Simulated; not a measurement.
# LiZr2Mo: what a guessed cell relaxes into, part 2 of 3

Where does this trial cell of LiZr2Mo go when cell and atoms are let free?

DFT PBE, scalar-relativistic, plane waves, PAW. The steps go on from the part before.

## Step 4: Spin check on a coarse mesh

File input.yaml:

```yaml
crystal:
  lattice:
    - [3.232626597, 0.0, 0.0]
    - [-1.6163132985, 2.7995367539, 0.0]
    - [0.0, 0.0, 9.4866128052]
  atoms:
    - { symbol: Li, position: [0.3333333333, 0.6666666667, 0.0] }
    - { symbol: Zr, position: [0.0, 0.0, 0.7158432557], spin: 1.0 }
    - { symbol: Zr, position: [0.0, 0.0, 0.2841567443], spin: 1.0 }
    - { symbol: Mo, position: [0.6666666667, 0.3333333333, 0.5], spin: 1.0 }
basis:
  ecutwfc: 420
kpoints:
  mp_grid: { grid: [6, 6, 2] }
hamiltonian:
  xc: pbe
scf:
  occupations: { method: gaussian, width: 0.1 }
  lower_state_search: "off"
output:
  forces: true
  stress: true
  eigenvalues: true
  populations: true
magnetization:
  spin_polarized: true
```

The run is started by

```sh
> dft run input.yaml --threads 1 --pin off --max-ram 2048MiB --backend cpu --events-out ev --progress --plain --runs-dir out
```

What it wrote (excerpt; [...] marks lines left out):

```text
[...]
SCF converged after 19 iterations
Magnetization: 0.2973 μB (20.6487 up, 20.3513 down)
Absolute magnetization: 0.3057 μB (∫|ρ↑−ρ↓|, with the PAW one-centre terms)
Spin contamination: 0.0064 ħ² per cell (⟨S²⟩ above its minimum at these occupations)
[...]
        0.000000       0.307140       0.000000
        0.000000       0.000000      -0.327290
  P = ⅓ Tr σ = 0.0957 GPa (0.957 kbar)
--- Band table (eV; the first three rows and the last of 28) ---
[... band rows left out ...]
[...]
--- Löwdin populations: 4 sites ---
  site symbol       q [e]    m [muB]
     0     Li      2.7751     0.0074
     1     Zr     11.9350     0.1207
     2     Zr     11.9350     0.1207
     3     Mo     14.0796     0.0229
  spilling = 0.006714 (of n_electrons = 41.000000)
```

It took 13 s on 1 thread of Arm Neoverse V1, shared host; peak memory 0.35 GiB.

Site by site:

```csv
atom,moment in the atom's sphere (μB),Löwdin electrons
Li1,0.03,2.77
Zr2,0.05,11.94
Zr3,0.05,11.94
Mo4,0.01,14.08
```

The Löwdin counts miss 0.28 of the 41 electrons, which the atomic orbitals do not span, so they are no charges.

The same cell is solved with trial moments on Mo and Zr. The largest site moment that stays is 0.05 μB and the cell's total 0.30 μB. The workflow keeps spin only above 0.25 μB on a site, so the next run goes without spin.

## Step 5: Full relaxation

The end of the coarse run is made exact in the group found at a tolerance of 0.06 Å and reduced to its primitive cell.

File input.yaml:

```yaml
crystal:
  lattice:
    - [3.232626597, 0.0, 0.0]
    - [-1.6163132985, 2.7995367539, 0.0]
    - [0.0, 0.0, 9.4866128052]
  atoms:
    - { symbol: Li, position: [0.3333333333, 0.6666666667, 0.0] }
    - { symbol: Zr, position: [0.0, 0.0, 0.7158432557] }
    - { symbol: Zr, position: [0.0, 0.0, 0.2841567443] }
    - { symbol: Mo, position: [0.6666666667, 0.3333333333, 0.5] }
basis:
  ecutwfc: 420
kpoints:
  mp_grid: { grid: [18, 18, 6] }
hamiltonian:
  xc: pbe
scf:
  occupations: { method: gaussian, width: 0.1 }
output:
  forces: true
  stress: true
  eigenvalues: true
  write_density: true
  write_potential: true
  elf: true
  volumetric_format: npy
relax:
  adjacent_minimum: "off"
  f_tol: 0.01
  max_steps: 80
  cell: { stress_tol: 0.05 }
```

The run is started by

```sh
> dft run input.yaml --threads 1 --pin off --max-ram 2048MiB --backend cpu --events-out ev --progress --plain --runs-dir out
```

What it wrote:

```text
Warning: RAYON_NUM_THREADS=1 ignored (pool sized by the plan → 1); use --threads N
Engine: dft, aarch64-unknown-linux-gnu
Pseudopotentials: kind: paw
Pseudopotential: Li, paw, valence charge 3, recommended cutoff 420 eV (normal), Li.paw
Pseudopotential: Zr, paw, valence charge 12, recommended cutoff 420 eV (normal), Zr.paw
Pseudopotential: Mo, paw, valence charge 14, recommended cutoff 420 eV (normal), Mo.paw
Functional definition: PBE
  parameter kappa = 0.804
  parameter beta = 0.06672455060314922
  exchange = pbe_x(kappa = kappa, mu = beta*pi^2/3)
  correlation = pbe_c(beta = beta)
Crystal: 4 atoms, lattice volume = 85.852 Å³
Basis set: ecut = 420 eV, 1735 PW (Γ), exchange–correlation on 48×48×128 points (8 copies of the dense FFT grid, shifted against one another)
Bands: 25, of which v1, the nominal top of the filled ones, is band 21 counted from 1 (20 counted from 0)
Symmetry: 12 space group operations
Space group: P-6m2 (ITA 187), of the structure as read, at distance tolerance 4.4e-5 Å
k-points: 148 of 1944 (time reversal used)
Non-local potential: Li, projectors of the file, l = 0: 3, l = 1: 2, l = 2: 1
Non-local potential: Zr, projectors of the file, l = 0: 3, l = 1: 2, l = 2: 2, l = 3: 2
Non-local potential: Mo, projectors of the file, l = 0: 3, l = 1: 2, l = 2: 2, l = 3: 1
PAW form: soft (Blöchl's): semilocal exchange-correlation on the pseudo side does not see the compensation charge
PAW one-centre angular grid: Li, 110 points (default); XC on 64 Gauss nodes
PAW one-centre angular grid: Zr, 590 points (default); XC on 64 Gauss nodes
PAW one-centre angular grid: Mo, 590 points (default); XC on 64 Gauss nodes
Initial density: superposition of atomic densities (neutral atoms: chi_scale 0, normalization atom), corrected by the library's trained network
Initial wavefunctions: pseudopotential atomic-orbital guess
Functional: x = pbe(κ = 0.804, μ = 0.2195149727645171), c = pbe(β = 0.06672455060314922)
SCF iter   1: F=—  HF=-13527.254832 eV  |F-HF|=—  |Δ(HF+E_count)|=         —  Δρ=8.38e-3  dr2=1.02e-1  ethr=1.77e-3  ⟨swp⟩=4.1  Hψ=13054  notcnv=0
preconditioner: auto → Kerker (q_TF=auto, 2.412 Å⁻¹)  [metal: Δε(μ)=0.001 eV  Ē_g=2.874 eV  σ=0.100 eV  W_gap=0.01  n_scr=24 (ndim 8)  ℏωp=15.5 eV  f_vac=0.000  D(μ)=3.80/eV (n_scr^D=38)]
SCF iter   2: F=—  HF=-13527.246284 eV  |F-HF|=—  |Δ(HF+E_count)|=   8.55e-3  Δρ=4.28e-3  dr2=2.18e-2  ethr=2.50e-4  ⟨swp⟩=1.0  Hψ=4884  notcnv=0
SCF iter   3: F=—  HF=-13527.242606 eV  |F-HF|=—  |Δ(HF+E_count)|=   3.68e-3  Δρ=7.93e-4  dr2=6.80e-4  ethr=5.33e-5  ⟨swp⟩=2.0  Hψ=4543  notcnv=0
SCF iter   4: F=—  HF=-13527.242500 eV  |F-HF|=—  |Δ(HF+E_count)|=   1.05e-4  Δρ=1.49e-4  dr2=3.14e-5  ethr=1.66e-6  ⟨swp⟩=2.0  Hψ=4801  notcnv=0
SCF iter   5: F=—  HF=-13527.242551 eV  |F-HF|=—  |Δ(HF+E_count)|=   5.02e-5  Δρ=3.77e-5  dr2=4.50e-6  ethr=7.67e-8  ⟨swp⟩=1.4  Hψ=4021  notcnv=0
SCF iter   6: F=—  HF=-13527.242550 eV  |F-HF|=—  |Δ(HF+E_count)|=   2.22e-7  Δρ=9.53e-6  dr2=1.41e-7  ethr=1.10e-8  ⟨swp⟩=1.9  Hψ=3954  notcnv=0
SCF iter   7: F=-13527.242550 eV  HF=-13527.242550 eV  |F-HF|=3.09e-11  |Δ(HF+E_count)|=   4.22e-9  Δρ=1.79e-6  dr2=2.50e-9  ethr=2.44e-10  ⟨swp⟩=7.5  Hψ=21428  notcnv=0
SCF 1 converged in 7 iterations: F = -13527.242550 eV  dr2 = 2.50e-9
relax step   1: F+E_penalty+E_count = -13527.24255032 eV  Δ(F+E_penalty+E_count) = +0.000e0 eV  max|allowed force component| = 1.272e-1 eV/Å  Δτ_max = 0.0000 Å  P = +0.212 GPa  Ω = 85.852 Å³  (7 SCF iters, dr2 threshold 1.00e-7 eV, accepted)
Crystal: 4 atoms, lattice volume = 85.217 Å³
Basis set: ecut = 420 eV, 1711 PW (Γ), exchange–correlation on 48×48×128 points (8 copies of the dense FFT grid, shifted against one another)
Initial density: handed on by an earlier stage of this run
Initial wavefunctions: those handed on with the density
iter 1 solved again at ethr=2.32e-3 eV; its pass at ethr=3.10e-3 eV (dr2=9.50e-1 eV) is discarded
SCF iter   1: F=—  HF=-13527.289773 eV  |F-HF|=—  |Δ(HF+E_count)|=         —  Δρ=1.19e-2  dr2=9.47e-1  ethr=2.32e-3  ⟨swp⟩=1.0  Hψ=18849  notcnv=0
preconditioner: auto → Kerker (q_TF=auto, 2.415 Å⁻¹)  [metal: Δε(μ)=0.008 eV  Ē_g=2.789 eV  σ=0.100 eV  W_gap=0.05  n_scr=24 (ndim 8)  ℏωp=15.6 eV  f_vac=0.000  D(μ)=3.92/eV (n_scr^D=38)]
SCF iter   2: F=—  HF=-13527.251138 eV  |F-HF|=—  |Δ(HF+E_count)|=   3.86e-2  Δρ=4.18e-3  dr2=1.72e-1  ethr=2.31e-3  ⟨swp⟩=1.0  Hψ=3700  notcnv=0
SCF iter   3: F=—  HF=-13527.242086 eV  |F-HF|=—  |Δ(HF+E_count)|=   9.05e-3  Δρ=9.23e-4  dr2=6.39e-3  ethr=4.21e-4  ⟨swp⟩=1.0  Hψ=3703  notcnv=0
SCF iter   4: F=—  HF=-13527.241260 eV  |F-HF|=—  |Δ(HF+E_count)|=   8.26e-4  Δρ=3.06e-4  dr2=6.66e-4  ethr=1.56e-5  ⟨swp⟩=1.9  Hψ=3932  notcnv=0
SCF iter   5: F=—  HF=-13527.241190 eV  |F-HF|=—  |Δ(HF+E_count)|=   7.01e-5  Δρ=1.12e-4  dr2=3.03e-5  ethr=1.63e-6  ⟨swp⟩=1.6  Hψ=3863  notcnv=0
SCF iter   6: F=—  HF=-13527.241247 eV  |F-HF|=—  |Δ(HF+E_count)|=   5.70e-5  Δρ=2.75e-5  dr2=1.49e-6  ethr=7.39e-8  ⟨swp⟩=2.0  Hψ=4488  notcnv=0
SCF iter   7: F=-13527.241247 eV  HF=-13527.241247 eV  |F-HF|=2.66e-9  |Δ(HF+E_count)|=   1.68e-7  Δρ=6.30e-6  dr2=3.58e-8  ethr=9.76e-10  ⟨swp⟩=8.9  Hψ=24575  notcnv=0
SCF 2 converged in 7 iterations: F = -13527.241247 eV  dr2 = 3.58e-8
relax step   2: F+E_penalty+E_count = -13527.24124652 eV  Δ(F+E_penalty+E_count) = +1.304e-3 eV  max|allowed force component| = 1.631e-1 eV/Å  Δτ_max = 0.0361 Å  P = -0.351 GPa  Ω = 85.217 Å³  energy of the carried Pulay correction = +8.042e-5 eV  (7 SCF iters, dr2 threshold 4.00e-7 eV, rejected (line search))
Crystal: 4 atoms, lattice volume = 85.505 Å³
iter 1 solved again at ethr=5.70e-4 eV; its pass at ethr=3.10e-3 eV (dr2=2.34e-1 eV) is discarded
SCF iter   1: F=—  HF=-13527.257844 eV  |F-HF|=—  |Δ(HF+E_count)|=         —  Δρ=5.91e-3  dr2=2.35e-1  ethr=5.70e-4  ⟨swp⟩=1.0  Hψ=16220  notcnv=0
preconditioner: auto → Kerker (q_TF=auto, 2.414 Å⁻¹)  [metal: Δε(μ)=0.004 eV  Ē_g=2.873 eV  σ=0.100 eV  W_gap=0.02  n_scr=24 (ndim 8)  ℏωp=15.6 eV  f_vac=0.000  D(μ)=3.78/eV (n_scr^D=38)]
SCF iter   2: F=—  HF=-13527.247609 eV  |F-HF|=—  |Δ(HF+E_count)|=   1.02e-2  Δρ=2.17e-3  dr2=4.82e-2  ethr=5.70e-4  ⟨swp⟩=1.0  Hψ=3700  notcnv=0
SCF iter   3: F=—  HF=-13527.244936 eV  |F-HF|=—  |Δ(HF+E_count)|=   2.67e-3  Δρ=5.02e-4  dr2=1.96e-3  ethr=1.18e-4  ⟨swp⟩=1.0  Hψ=3706  notcnv=0
SCF iter   4: F=—  HF=-13527.244703 eV  |F-HF|=—  |Δ(HF+E_count)|=   2.33e-4  Δρ=1.35e-4  dr2=1.36e-4  ethr=4.79e-6  ⟨swp⟩=2.0  Hψ=4189  notcnv=0
SCF iter   5: F=—  HF=-13527.244690 eV  |F-HF|=—  |Δ(HF+E_count)|=   1.36e-5  Δρ=6.15e-5  dr2=1.36e-5  ethr=3.31e-7  ⟨swp⟩=2.0  Hψ=4103  notcnv=0
SCF iter   6: F=—  HF=-13527.244750 eV  |F-HF|=—  |Δ(HF+E_count)|=   6.04e-5  Δρ=1.28e-5  dr2=2.68e-7  ethr=3.33e-8  ⟨swp⟩=1.2  Hψ=3748  notcnv=0
SCF iter   7: F=—  HF=-13527.244752 eV  |F-HF|=—  |Δ(HF+E_count)|=   1.58e-6  Δρ=4.12e-6  dr2=3.97e-8  ethr=6.55e-10  ⟨swp⟩=2.1  Hψ=4853  notcnv=0
SCF iter   8: F=—  HF=-13527.244752 eV  |F-HF|=—  |Δ(HF+E_count)|=   1.10e-9  Δρ=6.58e-7  dr2=8.88e-10  ethr=9.69e-11  ⟨swp⟩=1.6  Hψ=3878  notcnv=0
SCF iter   9: F=—  HF=-13527.244752 eV  |F-HF|=—  |Δ(HF+E_count)|=  5.82e-11  Δρ=1.76e-7  dr2=6.53e-11  ethr=2.17e-12  ⟨swp⟩=2.3  Hψ=5370  notcnv=0
SCF iter  10: F=-13527.244752 eV  HF=-13527.244752 eV  |F-HF|=3.64e-12  |Δ(HF+E_count)|=    0.00e0  Δρ=3.38e-8  dr2=1.31e-12  ethr=1.00e-12  ⟨swp⟩=5.0  Hψ=14691  notcnv=0
the search or the solves at the SCF's close seem to have found levels that the self-consistency loop had missed (the run counts 1). By its estimate they hold under 1e-12 electrons; where the run keeps them, the occupations were computed again with them
SCF 3 converged in 10 iterations: F = -13527.244752 eV  dr2 = 1.31e-12
relax step   3: F+E_penalty+E_count = -13527.24475163 eV  Δ(F+E_penalty+E_count) = -2.201e-3 eV  max|allowed force component| = 2.847e-3 eV/Å  Δτ_max = 0.0159 Å  P = +0.021 GPa  Ω = 85.505 Å³  energy of the carried Pulay correction = +4.390e-5 eV  (10 SCF iters, accepted)
Initial wavefunctions: pseudopotential atomic-orbital guess (no wavefunctions were taken with the density)
iter 1 solved again at ethr=8.00e-8 eV; its pass at ethr=3.10e-3 eV (dr2=3.28e-5 eV) is discarded
SCF iter   1: F=—  HF=-13527.244645 eV  |F-HF|=—  |Δ(HF+E_count)|=         —  Δρ=6.36e-6  dr2=6.22e-9  ethr=8.00e-8  ⟨swp⟩=3.2  Hψ=24425  notcnv=0
eigensolver tolerance schedule: the retry pair's looser diagonalisation over-reported the residual by 5269.92 of it (diagonalisation noise at 0.16 of the residual, at the tolerance the schedule requests for it); recorded, not acted on — ethr = c·dr2/N_el stays at c = 1.0e-1
preconditioner: auto → Kerker (q_TF=auto, 2.414 Å⁻¹)  [metal: Δε(μ)=0.003 eV  Ē_g=2.848 eV  σ=0.100 eV  W_gap=0.02  n_scr=24 (ndim 8)  ℏωp=15.6 eV  f_vac=0.000  D(μ)=4.05/eV (n_scr^D=38)]
SCF iter   2: F=—  HF=-13527.244707 eV  |F-HF|=—  |Δ(HF+E_count)|=   6.16e-5  Δρ=3.31e-6  dr2=1.60e-9  ethr=1.52e-11  ⟨swp⟩=2.9  Hψ=8515  notcnv=0
SCF iter   3: F=—  HF=-13527.244707 eV  |F-HF|=—  |Δ(HF+E_count)|=   1.38e-9  Δρ=1.19e-6  dr2=1.77e-10  ethr=3.90e-12  ⟨swp⟩=2.2  Hψ=6784  notcnv=0
iter 4 did not close the SCF: its close was put off for the readings that it lacked (scf_convergence_deferred on its scf_iter line)
SCF iter   4: F=-13527.244707 eV  HF=-13527.244707 eV  |F-HF|=7.28e-12  |Δ(HF+E_count)|=  2.58e-10  Δρ=1.55e-7  dr2=9.18e-12  ethr=1.00e-12  ⟨swp⟩=2.0  Hψ=6664  notcnv=0
iter 5 did not close the SCF: its close was put off for the readings that it lacked (scf_convergence_deferred on its scf_iter line)
SCF iter   5: F=-13527.244707 eV  HF=-13527.244707 eV  |F-HF|=0.00e0  |Δ(HF+E_count)|=  3.64e-12  Δρ=1.87e-8  dr2=7.86e-13  ethr=1.00e-12  ⟨swp⟩=1.0  Hψ=3700  notcnv=0
iter 6 did not close the SCF: its close was put off for the readings that it lacked (scf_convergence_deferred on its scf_iter line)
SCF iter   6: F=-13527.244707 eV  HF=-13527.244707 eV  |F-HF|=5.46e-12  |Δ(HF+E_count)|=  5.46e-12  Δρ=7.46e-9  dr2=1.24e-13  ethr=1.00e-12  ⟨swp⟩=1.0  Hψ=3700  notcnv=0
iter 7 did not close the SCF: its close was put off for the readings that it lacked (scf_convergence_deferred on its scf_iter line)
SCF iter   7: F=-13527.244707 eV  HF=-13527.244707 eV  |F-HF|=3.64e-12  |Δ(HF+E_count)|=  5.46e-12  Δρ=3.88e-9  dr2=2.00e-14  ethr=1.00e-12  ⟨swp⟩=1.0  Hψ=3700  notcnv=0
SCF iter   8: F=-13527.244707 eV  HF=-13527.244707 eV  |F-HF|=0.00e0  |Δ(HF+E_count)|=  3.64e-12  Δρ=1.21e-9  dr2=1.85e-15  ethr=1.00e-12  ⟨swp⟩=2.0  Hψ=9512  notcnv=0
SCF 4 converged in 8 iterations: F = -13527.244707 eV  dr2 = 1.85e-15
relax step   4: F+E_penalty+E_count = -13527.24470688 eV  Δ(F+E_penalty+E_count) = +4.475e-5 eV  max|allowed force component| = 2.837e-3 eV/Å  Δτ_max = 0.0000 Å  P = +0.020 GPa  Ω = 85.505 Å³  stress off target by 3.13e-2 GPa  SCF on the basis re-selected at this cell (its energy is not comparable with the rows above)  (8 SCF iters)
basis re-selected at this cell: Δ(F+E_penalty+E_count) = +4.475e-5 eV, ΔP = -0.000 GPa vs the last step (what re-selecting the basis moved, of the pressure what is left beyond the Pulay correction that the steps carried, after the strain that the cell walked since its last selection, with what the two solves' SCF thresholds leave and, on support functions, any second-order correction that the steps lacked; it is no measure of the basis error at this ecutwfc). This SCF's stress stands 3.13e-2 GPa from its target on what of the cell is left free (relax.cell.stress_tol is 5.00e-2 GPa) and its largest allowed force component is 2.84e-3 eV/Å (relax.f_tol is 1.00e-2 eV/Å): within both
SCF converged after 8 iterations
Free energy (F): -13527.244707 eV
Harris-Foulkes:  -13527.244707 eV  (|F-HF|=0.00e0)
Internal energy: -13527.224467 eV  (E = F + TS)
E sigma→0 (E₀):  -13527.234587 eV
Entropy (-TS):   -0.020240 eV (-5.060 meV/atom)
Fermi energy:    11.338417 eV
--- Per-component energies (eV) ---
  E_band       = -491.652704
  E_kinetic    = 1129.027106
  E_local      = -4524.510163  (includes V_loc(G=0)·N_el)
  E_nonlocal   = 273.274433
  E_hartree    = 1786.008269
  E_xc         = -515.958030
  E_vxc        = -622.604163  (∫ρ·V_xc dr)
  E_paw        = -9131.367698  (= ΣΔE_a)
  E_vpaw       = -318.856572  (= ΣTr[D̂ρ^β])
  E_aug_tail   = 0.000117  (compensation charges beyond the density's cutoff)
  E_ewald      = -2543.698501
  E_smearing   = -0.020240  (= −TS)
  E_closure    = 0.000000  (closes the sum)
  Σ components = -13527.244707   (vs F -13527.244707, Δ=0.00e0)
--- Forces (eV/Å), atoms counted from 1 ---
  atom   1  Li     0.00000000    -0.00000000     0.00000000
  atom   2  Zr     0.00000000    -0.00000000    -0.00283700
  atom   3  Zr     0.00000000    -0.00000000     0.00283700
  atom   4  Mo    -0.00000000     0.00000000    -0.00000000
  max |Σ_I F_I| component: 3.70e-17 eV/Å
--- Stress (GPa, compression-positive) ---
        0.031342      -0.000000      -0.000000
       -0.000000       0.031342       0.000000
       -0.000000       0.000000      -0.001485
  P = ⅓ Tr σ = 0.0204 GPa (0.204 kbar)
--- Band table (eV; the first three rows and the last of 148) ---
  k-point 0: bands = ["-48.8722", "-37.2021", "-37.1964", "-34.6479", "-22.9514", "-22.8887", "-22.8887", "-15.3787", "-15.2868", "-14.8654", "-14.8654", "-14.8607", "-14.8607", "6.0514", "7.6516", "7.7719", "9.2256", "10.5475", "10.5475", "10.8531", "10.8531", "11.3604", "12.7070", "12.7070", "13.0936"]
  k-point 1: bands = ["-48.8722", "-37.2021", "-37.1964", "-34.6479", "-22.9514", "-22.8887", "-22.8887", "-15.3786", "-15.2869", "-14.8654", "-14.8654", "-14.8607", "-14.8607", "6.0766", "7.5339", "7.7999", "9.3395", "10.5477", "10.5477", "10.8526", "10.8526", "11.3189", "12.7089", "12.7089", "13.1054"]
  k-point 2: bands = ["-48.8722", "-37.2021", "-37.1964", "-34.6479", "-22.9514", "-22.8887", "-22.8887", "-15.3784", "-15.2871", "-14.8654", "-14.8654", "-14.8607", "-14.8607", "6.1332", "7.3510", "7.8164", "9.5609", "10.5480", "10.5480", "10.8516", "10.8516", "11.2231", "12.7127", "12.7127", "13.1322"]
  k-point 147: bands = ["-48.8369", "-37.1019", "-37.0998", "-34.6405", "-23.1086", "-23.0976", "-22.9093", "-15.3618", "-15.3597", "-15.3367", "-15.3136", "-15.2470", "-15.2171", "8.8601", "9.4015", "9.4062", "9.5844", "10.2445", "11.1343", "11.2950", "11.3586", "11.5969", "11.9654", "12.8640", "13.5715"]
--- Relaxed structure (3 steps of the walk, 2 accepted, 1 SCFs on fresh bases) ---
  F+E_penalty+E_count = -13527.24470688 eV   max|allowed force component| = 2.837e-3 eV/Å   (the final SCF, on the basis selected at the relaxed cell)
  cell:  # Å, volume = 85.5051 Å³
    - [3.2245138176549704, 0.0, 0.0]
    - [-1.6122569088274852, 2.7925108809431474, 0.0]
    - [0.0, 0.0, 9.495829511946486]
  atoms:
    - { symbol: Li, position: [0.33333333333333337, 0.6666666666666667, 0.0] }
    - { symbol: Zr, position: [-8.026035969347636e-35, -1.6052071938695274e-34, 0.7175224777676392] }
    - { symbol: Zr, position: [-8.232049375596288e-37, -1.6052071938695274e-34, 0.28247752223236067] }
    - { symbol: Mo, position: [0.6666666666666667, 0.33333333333333337, 0.5] }
```

Wall time 2.2 min (1 thread of Arm Neoverse V1, shared host); peak memory 0.55 GiB.

Step by step:

```csv
step,energy from step 1 (eV/cell),largest force component (eV/Å),pressure (GPa),volume (Å³)
1,0.0000,0.1272,0.21,85.85
2,0.0013,0.1631,-0.35,85.22
3,-0.0022,0.0028,0.02,85.51
4,-0.0022,0.0028,0.02,85.51
```

Step 1 is the start. Step 4 repeats the geometry before it on a plane-wave basis chosen anew for that cell, so its energy need not be comparable with the rows above. Step 2 was tried and not accepted.

|  | before | after | change |
| --- | --- | --- | --- |
| a (Å) | 3.233 | 3.225 | -0.3 % |
| b (Å) | 3.233 | 3.225 | -0.3 % |
| c (Å) | 9.487 | 9.496 | +0.1 % |
| volume (Å³/atom) | 21.46 | 21.38 | -0.4 % |
| shortest distance (Å) | 2.771 | 2.781 | +0.4 % |
| space group (0.01 Å) | P-6m2 | P-6m2 | same |

Forces and stress were held to the start's 12 operations: a distortion of lower symmetry was not tested.

Density in a lattice plane of the grid's cell (edges 3.22 and 9.50 Å, at 1.000 of the third edge), which holds Zr.

Ten even steps from ' ' (0.05 e/Å³) to '@' (4.02 e/Å³):
```
                
                
                
==::          ::
@@@@::      ::@@
%%@@--      --@@
**==..      ..==
                
        ..      
      ......    
        ..      
                
**==..      ..==
%%@@--      --@@
@@@@::      ::@@
==::          ::
                
                
                
                
```
Columns run along the first of these edges and rows up along the second, over one cell in 8 and 20 even steps from the bottom left corner. Atoms in the plane (fractional): Zr at (1.00, 0.72), Zr at (1.00, 0.28).

ELF in the same plane.

Ten even steps from '0' (0.03) to '9' (0.77):
```
34321234
12456542
11146411
97224227
59712179
29823289
98335338
22234322
55323235
75223225
55323235
22234322
98335338
29823289
59712179
97224227
11146411
12456542
34321234
44200024
```
Columns run along the first of these edges and rows up along the second, over one cell in 8 and 20 even steps from the bottom left corner. Atoms in the plane (fractional): Zr at (1.00, 0.72), Zr at (1.00, 0.28).

Both are smooth fields of the valence electrons: close to the nuclei they are not physical.

Maxima of ELF outside the ion cores: 0.67 beside Li, off the lines to its neighbours, 1.6 Å from Li; 0.66 between the atoms, 1.9 Å from Li.

## Step 6: Changing settings: n_extra_bands 32

File input.yaml:

```yaml
crystal:
  lattice:
    - [3.2245138177, 0.0, 0.0]
    - [-1.6122569088, 2.7925108809, 0.0]
    - [0.0, 0.0, 9.4958295119]
  atoms:
    - { symbol: Li, position: [0.3333333333, 0.6666666667, 0.0] }
    - { symbol: Zr, position: [0.0, 0.0, 0.7175224778] }
    - { symbol: Zr, position: [0.0, 0.0, 0.2824775222] }
    - { symbol: Mo, position: [0.6666666667, 0.3333333333, 0.5] }
basis:
  ecutwfc: 420
kpoints:
  mp_grid: { grid: [18, 18, 6] }
hamiltonian:
  xc: pbe
scf:
  occupations: { method: gaussian, width: 0.1 }
  n_extra_bands: 32
output:
  forces: true
  eigenvalues: true
  stress: true
```

The run is started by

```sh
> dft run input.yaml --threads 1 --pin off --max-ram 2048MiB --backend cpu --events-out ev --progress --plain --runs-dir out
```

What it wrote (excerpt; [...] marks lines left out):

```text
Warning: RAYON_NUM_THREADS=1 ignored (pool sized by the plan → 1); use --threads N
scf.n_extra_bands = 32 over 21 filled bands (N_el = 41.0): the run solves 53 bands
[...]
Pseudopotentials: kind: paw
Pseudopotential: Li, paw, valence charge 3, recommended cutoff 420 eV (normal), Li.paw
Pseudopotential: Zr, paw, valence charge 12, recommended cutoff 420 eV (normal), Zr.paw
Pseudopotential: Mo, paw, valence charge 14, recommended cutoff 420 eV (normal), Mo.paw
[...]
--- Forces (eV/Å), atoms counted from 1 ---
  atom   1  Li    -0.00000000    -0.00000000     0.00000000
  atom   2  Zr    -0.00000000    -0.00000000    -0.00280091
  atom   3  Zr    -0.00000000    -0.00000000     0.00280091
  atom   4  Mo     0.00000000     0.00000000     0.00000000
[...]
--- Stress (GPa, compression-positive) ---
        0.031371       0.000000      -0.000000
        0.000000       0.031371       0.000000
       -0.000000       0.000000      -0.001262
  P = ⅓ Tr σ = 0.0205 GPa (0.205 kbar)
--- Band table (eV; the first three rows and the last of 148) ---
[...]
```

Run time: 45 s. Hardware: 1 thread of Arm Neoverse V1, shared host; peak memory 0.74 GiB.

| run | ending | energy change | pressure (GPa) | gap (eV) | force (eV/Å) | cycles | time |
| --- | --- | --- | --- | --- | --- | --- | --- |
| step 5 | converged | 0 | 0.0 | 0.00 | 0.00 | - | 2.2 min |
| variant | converged | 0.0 meV/atom | 0.0 | 0.00 | 0.00 | 7 | 45 s |

Same state: the changed band count leaves the energy within 0.5 meV/atom.

(Continued in part 3 of 3.)
